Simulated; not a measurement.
# BaTiO3: magnetic states, part 2 of 2

This session on BaTiO3 sets out to make a base run at the listed cell, then find which magnetic order is lowest.

DFT PBEsol, scalar-relativistic, plane waves, PAW. Earlier steps stand in the parts before.

### 5 Magnetic start: antiferromagnetic, doubled cell, propagation vector (0, 0, 1/2)

Input file input.yaml:

```yaml
crystal:
  lattice:
    - [3.9841, 0.0, 0.0]
    - [0.0, 2.83705, 2.8458]
    - [0.0, -5.6741, 5.6916]
  atoms:
    - { symbol: Ba, position: [0.0, 0.0, 0.0] }
    - { symbol: Ti, position: [0.5, 0.5079, 0.25395], spin: 1.0 }
    - { symbol: O, position: [0.0, 0.4921, 0.24605] }
    - { symbol: O, position: [0.5, 0.50251, 0.496855] }
    - { symbol: O, position: [0.5, 0.99371, 0.251255] }
    - { symbol: Ba, position: [0.0, 0.0, 0.5] }
    - { symbol: Ti, position: [0.5, 0.5079, 0.75395], spin: -1.0 }
    - { symbol: O, position: [0.0, 0.4921, 0.74605] }
    - { symbol: O, position: [0.5, 0.50251, 0.996855] }
    - { symbol: O, position: [0.5, 0.99371, 0.751255] }
basis:
  ecutwfc: 420
kpoints:
  mp_grid: { grid: [8, 8, 4] }
hamiltonian:
  xc: pbesol
scf:
  occupations: { method: gaussian, width: 0.02 }
output:
  forces: true
  stress: true
  eigenvalues: true
  populations: true
magnetization:
  spin_polarized: true
```

Log:

```text
Warning: RAYON_NUM_THREADS=2 ignored (pool sized by the plan → 2); use --threads N
Engine: dft, aarch64-unknown-linux-gnu
Pseudopotentials: kind: paw
Pseudopotential: Ba, paw, valence charge 10, recommended cutoff 420 eV (normal), Ba.paw
Pseudopotential: Ti, paw, valence charge 12, recommended cutoff 420 eV (normal), Ti.paw
Pseudopotential: O, paw, valence charge 6, recommended cutoff 420 eV (normal), O.paw
Functional definition: PBEsol
  exchange = pbesol_x
  correlation = pbesol_c
Crystal: 10 atoms, lattice volume = 128.665 Å³
Basis set: ecut = 420 eV, 2487 PW (Γ), exchange–correlation on 54×54×108 points (8 copies of the dense FFT grid, shifted against one another)
Bands: 51, of which v1, the nominal top of the filled ones, is band 40 counted from 1 (39 counted from 0)
Symmetry: 2 space group operations
Space group: Pm (ITA 6), of the structure as read, at distance tolerance 5.0e-5 Å
Magnetic group: BNS 6.21 (UNI 28), of the structure as read, at distance tolerance 5.0e-5 Å
k-points: 90 of 256 (time reversal used)
Non-local potential: Ba, projectors of the file, l = 0: 3, l = 1: 2, l = 2: 2, l = 3: 2
Non-local potential: Ti, projectors of the file, l = 0: 3, l = 1: 2, l = 2: 3, l = 3: 1
Non-local potential: O, projectors of the file, l = 0: 2, l = 1: 2, l = 2: 1
PAW form: soft (Blöchl's): semilocal exchange-correlation on the pseudo side does not see the compensation charge
PAW frozen core: Ba, regenerated for the run's functional, and the local potential with it (the file was generated under x = pbe(κ = 0.804, μ = 0.2195149727645171), c = pbe(β = 0.06672455060314922))
PAW frozen core: Ti, regenerated for the run's functional, and the local potential with it (the file was generated under x = pbe(κ = 0.804, μ = 0.2195149727645171), c = pbe(β = 0.06672455060314922))
PAW frozen core: O, regenerated for the run's functional, and the local potential with it (the file was generated under x = pbe(κ = 0.804, μ = 0.2195149727645171), c = pbe(β = 0.06672455060314922))
PAW one-centre angular grid: Ba, 194 points (default); XC on 64 Gauss nodes
PAW one-centre angular grid: Ti, 590 points (default); XC on 64 Gauss nodes
PAW one-centre angular grid: O, 110 points (default); XC on 64 Gauss nodes
Initial density: superposition of atomic densities (chi_scale 0.1, normalization cell, long waves kept (reshape's long-wave potential 0.00 eV rms))
Starting moments: Σ|m| = 2 μB on 2 of 10 sites
Starting magnetic order: antiferromagnet; a translation exchanges its spin sublattices: spin-degenerate at every k-point
Initial wavefunctions: pseudopotential atomic-orbital guess
Functional: x = pbesol(κ = 0.804, μ = 0.12345679012345678), c = pbesol(β = 0.046)
SCF iter   1: F=—  HF=-20057.211510 eV  |F-HF|=—  |Δ(HF+E_count)|=         —  Δρ=3.96e-2 (↑3.96e-2 ↓3.96e-2)  dr2=4.38e0  dr2_m=8.76e-1  M=0.000 μB ∫|m|=0.181 μB  β_m=0.30  ethr=3.10e-3  ⟨swp⟩=6.8  Hψ=20063  notcnv=0  defer=12
Mixer restart at iter 1: flushing history
preconditioner: auto → Resta (q_TF=auto, 2.521 Å⁻¹)  ε∞=5.7  [insulator: Δε(μ)=2.229 eV  Ē_g=11.722 eV  σ=0.020 eV  W_gap=1.00  n_scr=38 (ndim 8)  ℏωp=25.4 eV  f_vac=0.000  D(μ)=0.00/eV (n_scr^D=0)  ε∞_Penn≈5.7]
spin=Collinear: Resta preconditioning applied to the charge; magnetization (m = ρ↑ − ρ↓) channel mixes plain (no charge-response kernel on spin).
SCF iter   2: F=—  HF=-20055.811210 eV  |F-HF|=—  |Δ(HF+E_count)|=    1.40e0  Δρ=2.67e-2 (↑2.67e-2 ↓2.67e-2)  dr2=2.02e0  dr2_m=4.51e-1  M=0.000 μB ∫|m|=0.128 μB  β_m=0.61  ethr=3.10e-3  ⟨swp⟩=3.2  Hψ=7150  notcnv=0  defer=409
SCF iter   3: F=—  HF=-20054.817663 eV  |F-HF|=—  |Δ(HF+E_count)|=   9.94e-1  Δρ=6.54e-3 (↑6.54e-3 ↓6.54e-3)  dr2=1.84e-1  dr2_m=4.26e-3  M=0.000 μB ∫|m|=0.024 μB  β_m=0.64  ethr=2.52e-3  ⟨swp⟩=3.0  Hψ=8633  notcnv=0  defer=409
SCF iter   4: F=—  HF=-20054.876709 eV  |F-HF|=—  |Δ(HF+E_count)|=   5.90e-2  Δρ=2.21e-3 (↑2.21e-3 ↓2.21e-3)  dr2=2.17e-2  dr2_m=2.05e-4  M=0.000 μB ∫|m|=0.014 μB  β_m=0.69  ethr=2.30e-4  ⟨swp⟩=3.7  Hψ=9154  notcnv=0  defer=381
SCF iter   5: F=—  HF=-20054.880033 eV  |F-HF|=—  |Δ(HF+E_count)|=   3.32e-3  Δρ=8.16e-4 (↑8.16e-4 ↓8.16e-4)  dr2=3.23e-3  dr2_m=2.30e-5  M=0.000 μB ∫|m|=0.006 μB  β_m=0.85  ethr=2.71e-5  ⟨swp⟩=2.4  Hψ=7913  notcnv=0  defer=381
SCF iter   6: F=—  HF=-20054.880647 eV  |F-HF|=—  |Δ(HF+E_count)|=   6.14e-4  Δρ=3.29e-4 (↑3.29e-4 ↓3.29e-4)  dr2=5.06e-4  dr2_m=9.46e-7  M=0.000 μB ∫|m|=0.001 μB  β_m=0.79  ethr=4.04e-6  ⟨swp⟩=2.0  Hψ=8291  notcnv=0  defer=381
SCF iter   7: F=—  HF=-20054.880650 eV  |F-HF|=—  |Δ(HF+E_count)|=   2.23e-6  Δρ=1.54e-4 (↑1.54e-4 ↓1.54e-4)  dr2=1.14e-4  dr2_m=1.39e-7  M=0.000 μB ∫|m|=0.001 μB  β_m=0.75  ethr=6.33e-7  ⟨swp⟩=2.0  Hψ=7101  notcnv=0  defer=381
SCF iter   8: F=—  HF=-20054.880661 eV  |F-HF|=—  |Δ(HF+E_count)|=   1.20e-5  Δρ=2.30e-5 (↑2.30e-5 ↓2.30e-5)  dr2=1.45e-6  dr2_m=1.28e-7  M=0.000 μB ∫|m|=0.000 μB  β_m=0.87  ethr=1.43e-7  ⟨swp⟩=2.0  Hψ=7383  notcnv=0  defer=381
SCF iter   9: F=—  HF=-20054.882078 eV  |F-HF|=—  |Δ(HF+E_count)|=   1.42e-3  Δρ=1.19e-5 (↑1.19e-5 ↓1.19e-5)  dr2=3.56e-7  dr2_m=5.39e-9  M=0.000 μB ∫|m|=0.000 μB  β_m=0.94  ethr=1.82e-9  ⟨swp⟩=2.9  Hψ=8426  notcnv=0  defer=381
SCF iter  10: F=—  HF=-20054.882078 eV  |F-HF|=—  |Δ(HF+E_count)|=   1.59e-7  Δρ=3.84e-6 (↑3.84e-6 ↓3.84e-6)  dr2=9.56e-8  dr2_m=1.41e-10  M=0.000 μB ∫|m|=0.000 μB  β_m=0.97  ethr=4.45e-10  ⟨swp⟩=2.4  Hψ=7483  notcnv=0  defer=381
SCF iter  11: F=—  HF=-20054.882078 eV  |F-HF|=—  |Δ(HF+E_count)|=  2.58e-10  Δρ=1.81e-6 (↑1.81e-6 ↓1.81e-6)  dr2=1.49e-8  dr2_m=3.49e-12  M=0.000 μB ∫|m|=0.000 μB  β_m=0.81  ethr=1.19e-10  ⟨swp⟩=2.0  Hψ=6846  notcnv=0  defer=381
SCF iter  12: F=-20054.882078 eV  HF=-20054.882078 eV  |F-HF|=2.18e-9  |Δ(HF+E_count)|=   2.24e-9  Δρ=8.17e-7 (↑8.17e-7 ↓8.17e-7)  dr2=2.82e-9  dr2_m=1.55e-12  M=0.000 μB ∫|m|=0.000 μB  ethr=1.86e-11  ⟨swp⟩=10.6  Hψ=21017  notcnv=0
SCF 1 converged in 12 iterations: F = -20054.882078 eV  dr2 = 2.82e-9
WARN: the starting moments were not kept: the SCF closed with an absolute magnetisation of 1.2e-6 μB, where they sum to 2 μB in size (2 sites). That is at most 0.1 of that sum. Measured as dr2_m measures the in/out step, that magnetisation stands 1.9e-13 eV from none, at or under the dr2_threshold of 1.0e-7 eV: it is no larger than a step whose dr2_m would equal this threshold. The system may hold no moment; this SCF shows only that its start led to no more than that. To try another start: raise the starting moments (crystal.atoms[].spin, magnetization.per_species, magnetization.initial_magnetization, or on a non-collinear deck that types none of these the spinor_matrix: blocks that start its atoms; where the total moment is fixed, keep their sum and leave initial_magnetization as it is; typed ones take the place of any that the run laid by itself, positive ones on a crystal's lanthanoids without a Hubbard term where scf.initial_density.shell_occupations: [] is typed) or, if the notice of its spin-set hold's release reads "site moments contracting" or "site moments show no strong build", lengthen the hold (scf.mixing.spin_hold: { on: { confirm: 4 } }). Each may lead to a state that holds a moment. A second SCF, from the converged charge density, with the starting moments and any scf.initial_density.shell_occupations laid on it anew, would have followed, and was not run: the deck does not ask for one (magnetization.retry_lost_moments is false, the default). To let it run, set magnetization.retry_lost_moments: true and run the deck again, where that key's refused combinations let it; where memory then withholds it, that run's warning says so.
SCF converged after 12 iterations
Magnetization: 0.0000 μB (40.0000 up, 40.0000 down)
Absolute magnetization: 0.0000 μB (∫|ρ↑−ρ↓|, with the PAW one-centre terms)
Spin contamination: 0.0000 ħ² per cell (⟨S²⟩ above its minimum at these occupations)
Per-site moments (μB) at R_I (Å): [(1.2491972054885565e-9, 1.1553449985), (1.28295751969707e-7, 0.8052931492784361), (-1.1317256029559516e-7, 0.8225574902691973), (4.677067434723707e-9, 0.8052931492784361), (-1.240220785929985e-7, 0.8052931492784361), (-1.2491972054885513e-9, 1.1553449985000002), (-1.28295751969707e-7, 0.8052931492784362), (1.131725602955951e-7, 0.8225574902691973), (-4.677067434723642e-9, 0.8052931492784364), (1.2402207859299844e-7, 0.8052931492784362)]
Free energy (F): -20054.882078 eV
Harris-Foulkes:  -20054.882078 eV  (|F-HF|=2.18e-9)
Internal energy: -20054.882078 eV  (E = F + TS)
E sigma→0 (E₀):  -20054.882078 eV
Fermi energy:    11.019141 eV
--- Per-component energies (eV) ---
  E_band       = -291.696534
  E_kinetic    = 1932.478640
  E_local      = -4193.903641  (includes V_loc(G=0)·N_el)
  E_nonlocal   = 413.587341
  E_hartree    = 1629.842871
  E_xc         = -971.707653
  E_vxc        = -1085.136390  (∫ρ·V_xc dr)
  E_paw        = -13232.973374  (= ΣΔE_a)
  E_vpaw       = -618.423080  (= ΣTr[D̂ρ^β])
  E_aug_tail   = 0.014732  (compensation charges beyond the density's cutoff)
  E_ewald      = -5633.014356
  E_core_change = 0.793362  (= ΣΔE_core)
  E_smearing   = -0.000000  (= −TS)
  E_closure    = -0.000000  (closes the sum)
  Σ components = -20054.882078   (vs F -20054.882078, Δ=0.00e0)
--- Forces (eV/Å), atoms counted from 1 ---
  atom   1  Ba     0.00000000    -0.00000066     0.08908892
  atom   2  Ti     0.00000000     0.00000206     0.22079756
  atom   3  O      0.00000000    -0.00000055     0.09247392
  atom   4  O     -0.00000000     0.03492617    -0.20117751
  atom   5  O     -0.00000000    -0.03493227    -0.20118268
  atom   6  Ba     0.00000000    -0.00000066     0.08908892
  atom   7  Ti     0.00000000     0.00000206     0.22079756
  atom   8  O      0.00000000    -0.00000055     0.09247392
  atom   9  O     -0.00000000     0.03492617    -0.20117751
  atom  10  O     -0.00000000    -0.03493227    -0.20118268
  max |Σ_I F_I| component: 1.05e-5 eV/Å
--- Stress (GPa, compression-positive) ---
       -3.680097       0.000000       0.000000
        0.000000      -4.315994      -0.000001
        0.000000      -0.000001      -5.011300
  P = ⅓ Tr σ = -4.3358 GPa (-43.358 kbar)
--- Band table (eV; the first three rows and the last of 180) ---
  k-point 0 ↑: bands = ["-46.1416", "-46.1408", "-22.5320", "-22.4826", "-22.4804", "-22.4794", "-22.4775", "-22.4754", "-14.4852", "-14.3647", "-6.8870", "-6.6477", "-5.9679", "-5.9537", "-5.9322", "-5.6570", "0.3071", "0.3152", "0.3379", "0.4814", "0.5103", "0.7492", "6.1586", "7.3377", "7.3719", "7.8222", "7.8317", "7.8387", "8.1000", "8.1857", "8.2924", "8.3888", "8.9293", "8.9720", "8.9849", "9.3799", "9.4219", "9.9089", "9.9461", "9.9771", "11.9245", "11.9510", "12.0296", "12.0991", "13.6470", "13.6589", "14.1409", "14.1803", "14.1937", "15.0996", "15.1928"]
  k-point 1 ↑: bands = ["-46.1415", "-46.1409", "-22.5247", "-22.4891", "-22.4810", "-22.4797", "-22.4772", "-22.4757", "-14.4680", "-14.3828", "-6.8363", "-6.6583", "-5.9633", "-5.9409", "-5.9372", "-5.7233", "0.3345", "0.3620", "0.3769", "0.4553", "0.4839", "0.6860", "6.3923", "7.4299", "7.4623", "7.5714", "7.7812", "7.7960", "8.1995", "8.3413", "8.3453", "8.4623", "8.7396", "8.8046", "8.8828", "9.4437", "9.4863", "9.5726", "9.8085", "9.8644", "11.9863", "12.0800", "12.2475", "12.2837", "13.4260", "13.4429", "14.1791", "14.1810", "14.5748", "15.3819", "15.4819"]
  k-point 2 ↑: bands = ["-46.1412", "-46.1412", "-22.5069", "-22.5069", "-22.4804", "-22.4804", "-22.4765", "-22.4765", "-14.4258", "-14.4258", "-6.7281", "-6.7281", "-5.9496", "-5.9496", "-5.8589", "-5.8589", "0.3939", "0.3939", "0.4218", "0.4218", "0.5324", "0.5324", "6.9716", "6.9716", "7.6304", "7.6304", "7.6556", "7.6556", "8.4268", "8.4268", "8.5143", "8.5143", "8.6277", "8.6277", "8.8913", "8.8913", "9.6108", "9.6108", "9.6567", "9.6567", "12.0347", "12.0347", "12.8702", "12.8702", "12.8962", "12.8962", "14.1808", "14.1808", "15.3359", "15.3359", "16.0822"]
  k-point 89 ↓: bands = ["-46.1394", "-46.1394", "-22.5285", "-22.5285", "-22.5270", "-22.5270", "-22.5015", "-22.5015", "-14.2493", "-14.2493", "-6.0106", "-6.0106", "-5.8150", "-5.8150", "-5.8137", "-5.8137", "-0.1009", "-0.1009", "-0.0775", "-0.0775", "0.0927", "0.0927", "5.7987", "5.7987", "6.3022", "6.3022", "6.9583", "6.9583", "7.1559", "7.1559", "7.6382", "7.6382", "7.6787", "7.6787", "9.5819", "9.5819", "9.6088", "9.6088", "10.0901", "10.0901", "13.9721", "13.9721", "14.0075", "14.0075", "14.2219", "14.2219", "16.3116", "16.3116", "17.5580", "17.5580", "17.8086"]
--- Löwdin populations: 10 sites ---
  site symbol       q [e]    m [muB]
     0     Ba      8.2330     0.0000
     1     Ti     10.8076     0.0000
     2      O      6.8571    -0.0000
     3      O      6.8640    -0.0000
     4      O      6.8640    -0.0000
     5     Ba      8.2330    -0.0000
     6     Ti     10.8076    -0.0000
     7      O      6.8571     0.0000
     8      O      6.8640     0.0000
     9      O      6.8640     0.0000
  spilling = 0.009358 (of n_electrons = 80.000000)
```

It took 2.7 min on 2 threads of an Arm CPU, shared host; peak memory 1.2 GiB.

This run gives -2005.4882 eV/atom at zero smearing, pressure -4.34 GPa, largest force 0.221 eV/Å and a gap of 1.81 eV on the mesh. The moments have vanished. The log warns that the starting moments were lost.

### 6 Which state is lowest

All runs keep the base geometry. A propagation vector, in units of the reciprocal vectors, doubles the cell. Energies are extrapolated to zero smearing. The moments by site are integrated in spheres around the atoms, sized by the neighbour distance.

```tsv
start	ends	energy above the lowest (meV/atom)	site moments (μB)	gap on the mesh (eV)	pressure (GPa)	CPU time
no spin	non-magnetic (imposed)	0.00	none	1.81	-4.3	24 s
large parallel starting moments	non-magnetic	0.00	none over 0.05	1.81	-4.3	71 s
antiferromagnetic, doubled cell, propagation vector (0, 0, 1/2)	non-magnetic	0.00	none over 0.05	1.81	-4.3	5.4 min
```

### 7 Summary of results

The summary covers parts 1 to 2.

| quantity | value |
| --- | --- |
| base run | pressure -4.3 GPa, largest force 0.22 eV/Å, gap on the mesh 1.81 eV |
| magnetic state | non-magnetic from all starts in the table |

In words: All starts in the table end without moments: as far as tried, the cell is non-magnetic at this level.

Hardware used for the timed run behind this: one thread of Arm Neoverse V2. The machine was shared with other jobs. The program was a development build.
